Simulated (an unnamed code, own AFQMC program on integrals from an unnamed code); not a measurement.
# Si₂NH₄Cl (triplet): AFQMC on the coupled-cluster ladder as a fragment species, def2-TZVP

Aim: compute Si₂NH₄Cl (triplet) with auxiliary-field quantum Monte Carlo on the same integrals as coupled cluster, and set the energies side by side.

Program: unnamed code, Gaussian basis, and an in-house AFQMC program on its integrals; all values are calculated. Level of theory: def2-TZVP, frozen cores. These are calculated values, not measurements.

Plan: PBE (unrestricted); CCSD(T) on UHF; r2SCAN (unrestricted); CCSD(T) on UHF; PBE0 (unrestricted); B3LYP (unrestricted); wB97M-V (unrestricted); B2PLYP (unrestricted); CCSD(T) on UHF; Phaseless AFQMC, CISD trial on UHF; Phaseless AFQMC, single-determinant trial on UHF.

10 further runs of the same task are left out: 1 that didn't finish, 9 set aside as unsound or not needed.

## Step 1: The geometry

The geometry is a PBE0/def2-SVP stationary point (not a proven minimum).

8 atoms, charge 0, spin multiplicity 3.

Atoms are counted from 1 here; the program's logs count them from 0.

Bond lengths: Si1–N2 1.746 Å, Si1–H5 1.505 Å, N2–Si3 1.736 Å, N2–H6 1.019 Å, Si3–Cl4 2.075 Å, Si3–H7 1.484 Å, Si3–H8 1.488 Å. Angles: N2–Si1–H5 118.6°, Si1–N2–Si3 127.3°, Si1–N2–H6 116.6°, Si3–N2–H6 116.1°, N2–Si3–Cl4 112.0°, N2–Si3–H7 108.0°, N2–Si3–H8 109.8°, Cl4–Si3–H7 107.9°, Cl4–Si3–H8 106.3°, H7–Si3–H8 113.0°.

As a file:

```xyz
8
ClH4NSi2
Si   -0.17780    1.63635    0.95257
N     0.35684    0.40953   -0.16832
Si   -0.31793   -1.17372   -0.39433
Cl    0.77936   -2.63412    0.59000
H     0.43221    1.67111    2.32798
H     1.14523    0.65141   -0.76708
H    -1.68872   -1.17313    0.17517
H    -0.28839   -1.53193   -1.83828
```

## Step 2: PBE (unrestricted)

Contents of in.yaml:

```yaml
crystal:
  periodic: [false, false, false]
  atoms:
    - {symbol: Si, position_ang: [-0.177802, 1.636349, 0.952567]}
    - {symbol: N, position_ang: [0.356837, 0.409533, -0.168323]}
    - {symbol: Si, position_ang: [-0.317928, -1.173720, -0.394328]}
    - {symbol: Cl, position_ang: [0.779360, -2.634116, 0.589996]}
    - {symbol: H, position_ang: [0.432214, 1.671108, 2.327976]}
    - {symbol: H, position_ang: [1.145228, 0.651409, -0.767081]}
    - {symbol: H, position_ang: [-1.688722, -1.173131, 0.175175]}
    - {symbol: H, position_ang: [-0.288387, -1.531932, -1.838282]}
basis:
  gaussian: {orbitals: def2-TZVP}
magnetization: {spin_polarized: true, initial_magnetization: 2}
hamiltonian: {xc: {name: PBE}}
output: {orbitals: {seedname: orbitals}}
```

Started as:

```
$ dft run in.yaml --threads 1 --pin off --events-out ev --progress --plain --max-ram 8192MiB --backend cpu
```

Output:

```text
Functional definition: PBE
  name "PBE"
  cite "Perdew, Burke & Ernzerhof, Phys. Rev. Lett. 77, 3865 (1996) doi:10.1103/PhysRevLett.77.3865"
  parent pbe
  parameter kappa = 0.804
  parameter beta = 0.06672455060314922
  exchange = pbe_x(kappa = kappa, mu = beta*pi^2/3)
  correlation = pbe_c(beta = beta)
1091 factors; their error is unknown
mean field evaluation 1: about -29808.8896 eV, gradient 5.2e1 eV
mean field evaluation 2: about -29750.5039 eV, gradient 1.0e2 eV
mean field evaluation 4: about -29819.0178 eV, gradient 7.7e0 eV
mean field evaluation 8: about -29819.3265 eV, gradient 2.2e-1 eV
mean field evaluation 16: about -29819.3111 eV, gradient 3.1e-4 eV
mean field -29819.31108949 eV, -1095.8394702839 hartree, gradient 2.3e-5 eV, S^2 2.002758; 0 other end points of the search recorded, 0 dependent functions left out
reference -29819.31113473 eV, -1095.8394719463 hartree; 29, 27 occupied and 137, 139 virtual orbitals, 1091 factors
Total energy: -29819.31113473 eV, -1095.8394719463 hartree
```

It took 6 s on 1 thread of AMD EPYC 7R13 (Zen 3), shared host; peak memory 4.3 GiB.

From the report: ⟨S²⟩ of the determinant 2.003 (pure triplet: 2.00).

## Step 3: CCSD(T) on UHF

in.yaml, as its differences from that of step 2:

```diff
@@ -14,3 +14,2 @@
 magnetization: {spin_polarized: true, initial_magnetization: 2}
-hamiltonian: {xc: {name: PBE}}
-output: {orbitals: {seedname: orbitals}}
+correlation: {method: ccsd_t, electrons: outside_noble_gas, hamiltonian_folder: ham}
```

Started as:

```
$ dft run in.yaml --threads 1 --pin off --events-out ev --progress --plain --max-ram 24576MiB --backend cuda --devices 0, --max-vram 18GiB
```

Output (excerpt; [...] marks lines left out):

```text
Functional definition: HF
  name "HF"
  cite "Fock, Z. Phys. 61, 126 (1930) doi:10.1007/BF01340294"
  parent pbe
[...]
1046 factors; integrals over basis functions are off by at most 1.1e-3 eV
[...]
mean field -29775.53853660 eV, -1094.2308586352 hartree, gradient 4.7e-6 eV, S^2 2.006519; 0 other end points of the search recorded, 0 dependent functions left out
16 core orbitals not correlated: weight in the atoms' cores, before any rotation towards them, 1.000 or more for the frozen orbitals, at most 0.000 for the correlated occupied ones
reference -29775.53853660 eV, -1094.2308586352 hartree; 13, 11 occupied and 137, 139 virtual orbitals, 1046 factors
second order -15.83678989 eV of doubles, -0.00000000 eV of singles
cycle   1  -16.68019005 eV  change   -8.4e-1 eV  update   9.3e-2
[...]
cycle  12  -17.24204119 eV  change    5.2e-7 eV  update   9.5e-6
perturbative correction -0.70648840 eV, -0.0259629698 hartree
Total energy: -29793.48706619 eV, -1094.8904549318 hartree
```

It took 10 s on 1 × NVIDIA H100 80GB HBM3 with 1 thread of AMD EPYC 7R13 (Zen 3), shared host; peak host memory 4.3 GiB.

From the report: ⟨S²⟩ of the determinant 2.007 (pure triplet: 2.00); correlation -17.9485 eV; T1 0.016; largest double amplitude 0.02.

This run also writes the integrals to the folder ham.

## Step 4: r2SCAN (unrestricted)

in.yaml, as its differences from that of step 3:

```diff
@@ -14,2 +14,2 @@
 magnetization: {spin_polarized: true, initial_magnetization: 2}
-correlation: {method: ccsd_t, electrons: outside_noble_gas, hamiltonian_folder: ham}
+hamiltonian: {xc: {name: r2SCAN}}
```

Started as:

```
$ dft run in.yaml --threads 1 --pin off --events-out ev --progress --plain --max-ram 8192MiB --backend cpu
```

Output:

```text
Functional definition: r2SCAN
  name "r2SCAN"
  cite "Furness, Kaplan, Ning, Perdew & Sun, J. Phys. Chem. Lett. 11, 8208 (2020) doi:10.1021/acs.jpclett.0c02405"
  cite "Furness, Kaplan, Ning, Perdew & Sun, J. Phys. Chem. Lett. 11, 9248 (2020) doi:10.1021/acs.jpclett.0c03077"
  parent r2scan
  parameter k0 = 0.174
  parameter k1 = 0.065
  parameter a1 = 4.9479
  exchange = r2scan_x(k0 = k0, k1 = k1, a1 = a1)
  correlation = r2scan_c
1091 factors; their error is unknown
mean field evaluation 1: about -29823.0275 eV, gradient 4.7e1 eV
mean field evaluation 2: about -29782.4753 eV, gradient 9.0e1 eV
mean field evaluation 4: about -29831.4232 eV, gradient 5.0e0 eV
mean field evaluation 8: about -29831.5497 eV, gradient 2.0e-1 eV
mean field evaluation 16: about -29831.5344 eV, gradient 5.4e-4 eV
mean field -29831.53435308 eV, -1096.2886669354 hartree, gradient 2.3e-5 eV, S^2 2.005493; 0 other end points of the search recorded, 0 dependent functions left out
reference -29831.53436858 eV, -1096.2886675052 hartree; 29, 27 occupied and 137, 139 virtual orbitals, 1091 factors
Total energy: -29831.53436858 eV, -1096.2886675052 hartree
```

Wall time 13 s (1 thread of AMD EPYC 7R13 (Zen 3), shared host); peak memory 4.3 GiB.

From the report: ⟨S²⟩ of the determinant 2.005 (pure triplet: 2.00).

## Step 5: CCSD(T) on UHF

in.yaml, as its differences from that of step 4:

```diff
@@ -12,4 +12,4 @@
 basis:
-  gaussian: {orbitals: def2-TZVP}
+  gaussian: {orbitals: def2-TZVPP}
 magnetization: {spin_polarized: true, initial_magnetization: 2}
-hamiltonian: {xc: {name: r2SCAN}}
+correlation: {method: ccsd_t, electrons: outside_noble_gas}
```

Started as:

```
$ dft run in.yaml --threads 1 --pin off --events-out ev --progress --plain --max-ram 24576MiB --backend cuda --devices 0, --max-vram 18GiB
```

Output (excerpt; [...] marks lines left out):

```text
Functional definition: HF
  name "HF"
  cite "Fock, Z. Phys. 61, 126 (1930) doi:10.1007/BF01340294"
  parent pbe
[...]
1239 factors; integrals over basis functions are off by at most 8.5e-4 eV
[...]
mean field -29775.58819427 eV, -1094.2326835210 hartree, gradient 1.7e-6 eV, S^2 2.006635; 0 other end points of the search recorded, 0 dependent functions left out
16 core orbitals not correlated: weight in the atoms' cores, before any rotation towards them, 1.000 or more for the frozen orbitals, at most 0.000 for the correlated occupied ones
reference -29775.58819427 eV, -1094.2326835210 hartree; 13, 11 occupied and 184, 186 virtual orbitals, 1239 factors
second order -16.30981759 eV of doubles, -0.00000000 eV of singles
cycle   1  -17.09091475 eV  change   -7.8e-1 eV  update   9.3e-2
[...]
cycle  12  -17.64940508 eV  change    2.4e-7 eV  update   9.5e-6
perturbative correction -0.72872471 eV, -0.0267801391 hartree
Total energy: -29793.96632406 eV, -1094.9080673336 hartree
```

It took 11 s on 1 × NVIDIA H100 80GB HBM3 with 1 thread of AMD EPYC 7R13 (Zen 3), shared host; peak host memory 4.3 GiB.

From the report: ⟨S²⟩ of the determinant 2.007 (pure triplet: 2.00); correlation -18.3781 eV; T1 0.016; largest double amplitude 0.02.

## Step 6: PBE0 (unrestricted)

in.yaml, as its differences from that of step 5:

```diff
@@ -12,4 +12,5 @@
 basis:
-  gaussian: {orbitals: def2-TZVPP}
+  gaussian: {orbitals: def2-TZVP}
 magnetization: {spin_polarized: true, initial_magnetization: 2}
-correlation: {method: ccsd_t, electrons: outside_noble_gas}
+hamiltonian: {xc: {name: PBE0}}
+output: {orbitals: {seedname: orbitals}}
```

Started as:

```
$ dft run in.yaml --threads 1 --pin off --events-out ev --progress --plain --max-ram 8192MiB --backend cpu
```

Output:

```text
Functional definition: PBE0
  name "PBE0"
  cite "Adamo & Barone, J. Chem. Phys. 110, 6158 (1999) doi:10.1063/1.478522"
  cite "Perdew, Burke & Ernzerhof, Phys. Rev. Lett. 77, 3865 (1996) doi:10.1103/PhysRevLett.77.3865"
  parent pbe
  parameter a = 0.25
  parameter kappa = 0.804
  parameter beta = 0.06672455060314922
  exchange = (1 - a)*pbe_x(kappa = kappa, mu = beta*pi^2/3) + a*exact_x
  correlation = pbe_c(beta = beta)
1135 factors; their error is unknown
mean field evaluation 1: about -29815.2980 eV, gradient 4.1e1 eV
mean field evaluation 2: about -29795.2869 eV, gradient 7.1e1 eV
mean field evaluation 4: about -29821.8275 eV, gradient 3.2e0 eV
mean field evaluation 8: about -29821.8791 eV, gradient 9.1e-2 eV
mean field evaluation 16: about -29821.9857 eV, gradient 2.5e-4 eV
mean field -29821.98568485 eV, -1095.9377598505 hartree, gradient 4.9e-5 eV, S^2 2.003477; 0 other end points of the search recorded, 0 dependent functions left out
reference -29821.98571929 eV, -1095.9377611158 hartree; 29, 27 occupied and 137, 139 virtual orbitals, 1135 factors
Total energy: -29821.98571929 eV, -1095.9377611158 hartree
```

Wall time 8.5 s (1 thread of AMD EPYC 7R13 (Zen 3), shared host); peak memory 4.3 GiB.

From the report: ⟨S²⟩ of the determinant 2.003 (pure triplet: 2.00).

## Step 7: B3LYP (unrestricted)

in.yaml, as its differences from that of step 6:

```diff
@@ -14,3 +14,2 @@
 magnetization: {spin_polarized: true, initial_magnetization: 2}
-hamiltonian: {xc: {name: PBE0}}
-output: {orbitals: {seedname: orbitals}}
+hamiltonian: {xc: {name: B3LYP}}
```

The command is unchanged.

Output (excerpt; [...] marks lines left out):

```text
Functional definition: B3LYP
  name "B3LYP"
  cite "Stephens, Devlin, Chabalowski & Frisch, J. Phys. Chem. 98, 11623 (1994) doi:10.1021/j100096a001"
  cite "Becke, Phys. Rev. A 38, 3098 (1988) doi:10.1103/PhysRevA.38.3098"
  cite "Lee, Yang & Parr, Phys. Rev. B 37, 785 (1988) doi:10.1103/PhysRevB.37.785"
  cite "Vosko, Wilk & Nusair, Can. J. Phys. 58, 1200 (1980) doi:10.1139/p80-159"
[...]
1116 factors; their error is unknown
[...]
mean field -29836.01592216 eV, -1096.4533615615 hartree, gradient 4.1e-5 eV, S^2 2.003020; 0 other end points of the search recorded, 0 dependent functions left out
reference -29836.01619964 eV, -1096.4533717585 hartree; 29, 27 occupied and 137, 139 virtual orbitals, 1116 factors
Total energy: -29836.01619964 eV, -1096.4533717585 hartree
```

It took 8 s on 1 thread of AMD EPYC 7R13 (Zen 3), shared host; peak memory 4.3 GiB.

From the report: ⟨S²⟩ of the determinant 2.003 (pure triplet: 2.00).

## Step 8: wB97M-V (unrestricted)

in.yaml, as its differences from that of step 7:

```diff
@@ -14,2 +14,3 @@
 magnetization: {spin_polarized: true, initial_magnetization: 2}
-hamiltonian: {xc: {name: B3LYP}}
+hamiltonian: {xc: {name: wB97M-V}}
+output: {orbitals: {seedname: orbitals}}
```

The command is unchanged.

Output (excerpt; [...] marks lines left out):

```text
Functional definition: wB97M-V
  name "wB97M-V"
  cite "Mardirossian & Head-Gordon, J. Chem. Phys. 144, 214110 (2016) doi:10.1063/1.4952647"
  cite "Becke, J. Chem. Phys. 107, 8554 (1997) doi:10.1063/1.475007"
  cite "Vydrov & Van Voorhis, J. Chem. Phys. 133, 244103 (2010) doi:10.1063/1.3521275"
  # Of w^i u^j: cxij and so on, Table III.
[...]
  gx(w, u) = 1 - cx + cx01*u + cx10*w
  gss(w, u) = css00 + css04*u^4 + css10*w + css20*w^2 + css43*w^4*u^3
  gos(w, u) = cos00 + cos10*w + (cos20 + cos21*u)*w^2 + (cos60 + cos61*u)*w^6
[...]
      + integral(e_c_pw_mod_opposite_spin*gos(b97_w_opposite, b97_u_opposite)) + vv10(b, c)
1098 factors; their error is unknown
259 factors; integrals over basis functions are off by at most 2.5e-5 eV
[...]
mean field -29831.91523182 eV, -1096.3026639712 hartree, gradient 7.3e-5 eV, S^2 2.002178; 0 other end points of the search recorded, 0 dependent functions left out
reference -29831.91528074 eV, -1096.3026657688 hartree; 29, 27 occupied and 137, 139 virtual orbitals, 1098 factors
Total energy: -29831.91528074 eV, -1096.3026657688 hartree
```

Wall time 26 s (1 thread of AMD EPYC 7R13 (Zen 3), shared host); peak memory 4.3 GiB.

From the report: ⟨S²⟩ of the determinant 2.002 (pure triplet: 2.00).

(Continued in part 2 of 2.)
